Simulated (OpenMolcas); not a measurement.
**Tm²⁺ among point charges: CASSCF and CASPT2 levels and susceptibility**

Aim: the splitting of the states of Tm²⁺ in the field of 6 point charges, its lowest levels with spin-orbit coupling and its magnetic susceptibility.

Program: OpenMolcas 26.06. Level of theory: state-averaged CASSCF and CASPT2, spin-orbit coupling by RASSI with atomic mean-field integrals. These are calculated values, not measurements, unless marked.

### 1 The system

```
Species                           : Tm²⁺ (thulium, Z = 69, 67 electrons)
Basis                             : ANO-RCC-VTZP [8s7p5d3f2g1h], 104 functions
Scalar Hamiltonian                : DKH2, point nucleus
Inactive shells                   : 1s 2s 2p 3s 3p 3d 4s 4p 4d 5s 5p
Active space                      : 13 electrons in 7 orbitals (4f)
Some configurations of this space : 4f¹³
Orbitals                          : optimised for the highest spin of each parity, averaged over all roots
```

Outer shells as boxes (Hund's rule):

4f13
```
4f [↑↓][↑↓][↑↓][↑↓][↑↓][↑↓][↑ ]
```

The ion sits among 6 point charges of -0.5 e arranged as a trigonal antiprism (D3d), 2.33 Å from the ion, with a polar angle of 48.2° against the regular 54.74°.

The work runs as a chain of OpenMolcas steps in one folder; each step below is one input file. Labels, J, g values, rates, χT and fits are worked out afterwards by a script from the matrices that RASSI stores. The input lists half of the charges; inversion (Group=XYZ) makes the rest.

### 2 One- and two-electron integrals

Input file a.inp:

```
&GATEWAY
Coord
1

Tm 0.0 0.0 0.0
Basis=ANO-RCC-VTZP
Group=XYZ
NoMove
AngMom=0.0 0.0 0.0
AMFI
XField
3 Angstrom 0
0.000000 1.736073 1.554011 -0.500000
1.503484 -0.868037 1.554011 -0.500000
1.503484 0.868037 -1.554011 -0.500000
&SEWARD
```

Output:

```text
Basis set label: TM.ANO-RCC...8S7P5D3F2G1H.

      Electronic valence basis set:
      ------------------
      Associated Effective Charge  69.000000 au
      Associated Actual Charge     69.000000 au
      Nuclear Model: Point charge

      Shell  nPrim  nBasis  Cartesian Spherical Contaminant
         s      25       8        X
         p      22       7        X
         d      15       5                 X
         f      11       3                 X
         g       4       2                 X
         h       2       1                 X
                  Relativistic Douglas-Kroll-Hess integrals:
                    - DKH order of Hamiltonian: 2
                    - DKH order of Properties : 0
                  Atomic mean-field integrals
```

### 3 CASSCF: doublets of odd parity, 7 roots

Input file a.inp:

```
&RASSCF
FileOrb=start.orb
Symmetry=2
Spin=2
nActEl=13 0 0
Inactive=15 12
Ras2=0 7
CIRoot=7 7 1
SDav=7
CIMx=300
Iter=120 100
PrWF=0.3
OrbListing=Nothing
MaxOrb=0
>>> COPY $Project.JobIph JOB001
```

start.orb holds the contracted functions of the basis, ordered by shell, or the orbitals of the step before.

Output, cut to the lines that bear on the results:

```text
[...]
      Number of active orbitals                  7
[...]
      Spin quantum number                      0.5
[...]
      Active orbitals                            0   7
[...]
      Number of CSFs                             7
      Number of root(s) required                 7
[...]
      Convergence after 11 iterations
[...]
      Natural orbitals and occupation numbers for root  1
      sym 2:   2.000000   2.000000   2.000000   1.000000   2.000000   2.000000   2.000000
      Natural orbitals and occupation numbers for root  2
      sym 2:   2.000000   2.000000   1.000000   2.000000   2.000000   2.000000   2.000000
      Natural orbitals and occupation numbers for root  3
      sym 2:   2.000000   2.000000   2.000000   2.000000   1.000000   2.000000   2.000000
::    RASSCF root number  1 Total energy: -13555.46290444
::    RASSCF root number  2 Total energy: -13555.46284724
::    RASSCF root number  3 Total energy: -13555.46284723
::    RASSCF root number  4 Total energy: -13555.46217102
::    RASSCF root number  5 Total energy: -13555.46217102
::    RASSCF root number  6 Total energy: -13555.46031184
::    RASSCF root number  7 Total energy: -13555.46027542
```

### 4 RASSI: spin-orbit coupling between the states

Input file a.inp:

```
&RASSI
NrOfJobIphs=1 7
1 2 3 4 5 6 7
IphNames
JOB001
EJob
SpinOrbit
DIPRint=1.0
SOCoupling=1000.0
Subsets=2
Property=9
'ANGMOM' 1 'ANGMOM' 2 'ANGMOM' 3 'MLTPL  1' 1 'MLTPL  1' 2 'MLTPL  1' 3
'AMFI' 1 'AMFI' 2 'AMFI' 3
SOProperty=3
'ANGMOM' 1 'ANGMOM' 2 'ANGMOM' 3
```

Output, cut to the lines that bear on the results:

```text
SPIN-FREE ENERGIES:
  (Shifted by EMIN (a.u.) =     -13555.4629044367)
 SF State       Relative EMIN(au)   Rel lowest level(eV)    D:o, cm**(-1)      L_eff
     1             0.0000000000        0.0000000000              0.0000         3.0
     2             0.0000572008        0.0015565133             12.5541         3.0
     3             0.0000572036        0.0015565902             12.5547         3.0
     4             0.0007334131        0.0199571860            160.9656         3.0
     5             0.0007334143        0.0199572204            160.9658         3.0
     6             0.0025925920        0.0705480217            569.0082         3.0
     7             0.0026290176        0.0715392130            577.0027         3.0
     Dipole printing threshold changed to   1.00000000E+00
Eigenvalues of complex Hamiltonian:
   -----------------------------------
  (Shifted by EMIN (a.u.) =     -13555.4629044367)
 SO State       Relative EMIN(au)   Rel lowest level(eV)    D:o, cm**(-1)     J-value
     1            -0.0172860479        0.0000000000              0.0000         3.4
     2            -0.0172860479        0.0000000000              0.0000         3.4
     3            -0.0170271148        0.0070459286             56.8292         3.2
     4            -0.0170271148        0.0070459286             56.8292         3.2
     5            -0.0163303830        0.0260049672            209.7442         2.7
     6            -0.0163303830        0.0260049672            209.7442         2.7
     7            -0.0146823094        0.0708513329            571.4545         1.5
     8            -0.0146823094        0.0708513329            571.4545         1.5
     9             0.0231680159        1.1008111554           8878.6407         2.4
    10             0.0231680159        1.1008111554           8878.6407         2.4
    11             0.0235841101        1.1121336560           8969.9629         2.1
[...]
```

These steps: 3 s of run time, 1 thread, shared host.

Spin-free states, with their symmetry labels:

```csv
state,degeneracy,E (cm-1),free-ion L (%)
2A2,1,0,F (100)
2E,2,13,F (100)
2E,2,161,F (100)
2A1,1,569,F (100)
2A2,1,577,F (100)
```

With spin-orbit coupling:

```
E (cm-1)  Degeneracy  Label  2S+1     J  abs mJ (%)               g
     0.0           2   E1/2     2  3.50    1/2 (93)  0.79 4.40 4.40
    56.8           2   E3/2     2  3.50   3/2 (100)  0.00 0.00 3.44
   209.7           2   E1/2     2  3.50    5/2 (94)  0.08 0.08 5.31
   571.5           2   E1/2     2  3.50    7/2 (99)  0.10 0.10 7.93
    8879           2   E1/2     2  2.50    1/2 (99)  0.79 2.54 2.54
    8970           2   E3/2     2  2.50   3/2 (100)  0.00 0.00 2.56
    9363           2   E1/2     2  2.50    5/2 (99)  0.03 0.03 4.20
```

Principal g values are given for doublets only; a zero marks a field direction without first-order Zeeman splitting.

Powder χT (cm³ K/mol): 1.29 at 2 K, 1.38 at 5 K, 1.53 at 10 K, 1.80 at 20 K, 2.19 at 50 K, 2.37 at 100 K, 2.44 at 150 K, 2.48 at 200 K, 2.50 at 250 K, 2.52 at 300 K.

Orbitals of the lowest block (energies include the constant potential of the surroundings):

```csv
shell,space,energy (hartree),mean occupation,⟨r²⟩ (bohr²)
1s,inactive,-2189.9059,2.000,0.000516
2s,inactive,-374.3112,2.000,0.00843
2p,inactive,-331.3424,6.000,0.00688
3s,inactive,-86.0386,2.000,0.0555
3p,inactive,-72.6889,6.000,0.0558
3d,inactive,-55.7025,10.000,0.0468
4s,inactive,-17.8107,2.000,0.281
4p,inactive,-13.3135,6.000,0.318
4d,inactive,-7.1292,10.000,0.383
4f,RAS2,,13.000,0.786
5s,inactive,-2.2078,2.000,1.78
5p,inactive,-1.0666,6.000,2.49
```

### 5 CASPT2: IPEA 0.25, imaginary shift 0.1 (closed shells correlated: 5s 5p)

Input file a.inp:

```
>>> COPY JOB001 $Project.JobIph
&CASPT2
Multistate=7 1 2 3 4 5 6 7
NoMult
Frozen=14 9
IPEA=0.25
Imaginary=0.1
MaxIter=60
WThr=0.0 0.3 0.05
PrWF=0.5
NoMix
```

Output:

```text
Orbital specifications:
      -----------------------

      Symmetry species                           1   2
                                                ag  au
      Frozen orbitals                           14   9
      Inactive orbitals                          1   3
      Active orbitals                            0   7
      Secondary orbitals                        36  34
      Deleted orbitals                           0   0
      Number of basis functions                 51  53
Type of calculation                        SS-CASPT2
      Fock operator                              state-specific
      IPEA shift                                 0.25
      Real shift                                 0.00
      Imaginary shift                            0.10
      The input orbitals will be transformed to quasi-canonical
Reference energy:      -13555.4629044367
      E2 (Non-variational):      -1.2577448870
      Shift correction:          -0.0003848933
      E2 (Variational):          -1.2581297803
      Total energy:          -13556.7210342169
      Residual norm:              0.0000001132
      Reference weight:           0.85082
      Contributions to the CASPT2 correlation energy
      Active & Virtual Only:         -0.6922121535
      One Inactive Excited:          -0.3976189738
      Two Inactive Excited:          -0.1679137597
Reference energy:      -13555.4628472359
      E2 (Non-variational):      -1.2579952019
      Shift correction:          -0.0003853422
      E2 (Variational):          -1.2583805442
      Total energy:          -13556.7212277800
      Residual norm:              0.0000001308
      Reference weight:           0.85070
      Contributions to the CASPT2 correlation energy
      Active & Virtual Only:         -0.6923553185
      One Inactive Excited:          -0.3977193252
      Two Inactive Excited:          -0.1679205582
::    CASPT2 Root  1     Total energy: -13556.72103422
::    CASPT2 Root  2     Total energy: -13556.72122778
::    CASPT2 Root  3     Total energy: -13556.72121780
::    CASPT2 Root  4     Total energy: -13556.72023609
::    CASPT2 Root  5     Total energy: -13556.72026108
::    CASPT2 Root  6     Total energy: -13556.71807361
::    CASPT2 Root  7     Total energy: -13556.71809166
```

This run: 3.2 s of run time, 1 thread, shared host.

SS-CASPT2: lowest energy less the reference's lowest, -1.2583 hartree; reference weights 0.851.

Spin-free states, with their symmetry labels:

```csv
state,degeneracy,E (cm-1),free-ion L (%)
2E,2,0,F (100)
2A2,1,41,F (100)
2E,2,214,F (100)
2A2,1,687,F (100)
2A1,1,691,F (100)
```

With spin-orbit coupling:

```
E (cm-1)  Degeneracy  Label  2S+1     J  abs mJ (%)               g
       0           2   E1/2     2  3.50    1/2 (92)  0.70 4.35 4.35
      49           2   E3/2     2  3.50   3/2 (100)  0.00 0.00 3.44
     250           2   E1/2     2  3.50    5/2 (93)  0.16 0.16 5.24
     670           2   E1/2     2  3.50    7/2 (99)  0.07 0.07 7.94
    8880           2   E1/2     2  2.50    1/2 (99)  0.79 2.54 2.54
    8980           2   E3/2     2  2.50   3/2 (100)  0.00 0.00 2.56
    9450           2   E1/2     2  2.50    5/2 (99)  0.03 0.03 4.19
```

Powder χT (cm³ K/mol): 1.27 at 2 K, 1.37 at 5 K, 1.55 at 10 K, 1.84 at 20 K, 2.17 at 50 K, 2.33 at 100 K, 2.40 at 150 K, 2.45 at 200 K, 2.48 at 250 K, 2.50 at 300 K.

### 6 The methods side by side

A. CASSCF
B. SS-CASPT2, IPEA 0.25, imaginary shift 0.1 (closed shells correlated: 5s 5p)

```csv
method,ground state,first state of that spin (cm-1),first gap with spin-orbit (cm-1),χT at 300 K
A,2A2,2E 12.55,56.8,2.52
B,2E,2A2 41.39,48.9,2.50
```

### 7 Summary of results

| quantity | value |
| --- | --- |
| method | SS-CASPT2, IPEA 0.25, imaginary shift 0.1 (closed shells correlated: 5s 5p) |
| spin-free ground state | 2E, 2-fold in its orbital part |
| first state of the same spin within the active space | 2A2 at 41.4 cm⁻¹ |
| lowest level | 2-fold E1/2, g = 0.70, 4.35, 4.35 |
| next level | 48.9 cm⁻¹ |
| χT at 300 K | 2.50 cm³ K/mol |
| effective moment at 300 K | 4.47 μB |

Cost by method:

```csv
method,time of its own steps,time with the reference
A. CASSCF,3 s,3 s
"B. SS-CASPT2, IPEA 0.25, imaginary shift 0.1, +5s 5p",3.2 s,6.2 s
```

Times are of one thread on a shared host.

In words: The spin-free ground state (2E) comes to 100 % from free-ion F terms and keeps the highest spin of the shell. Point charges carry no covalency, so the field is a model and not that of real ligands.

Cost: of two timed runs behind this, the shorter took 3 s of wall time and the longer 3.2 s, on one thread (processor not recorded).
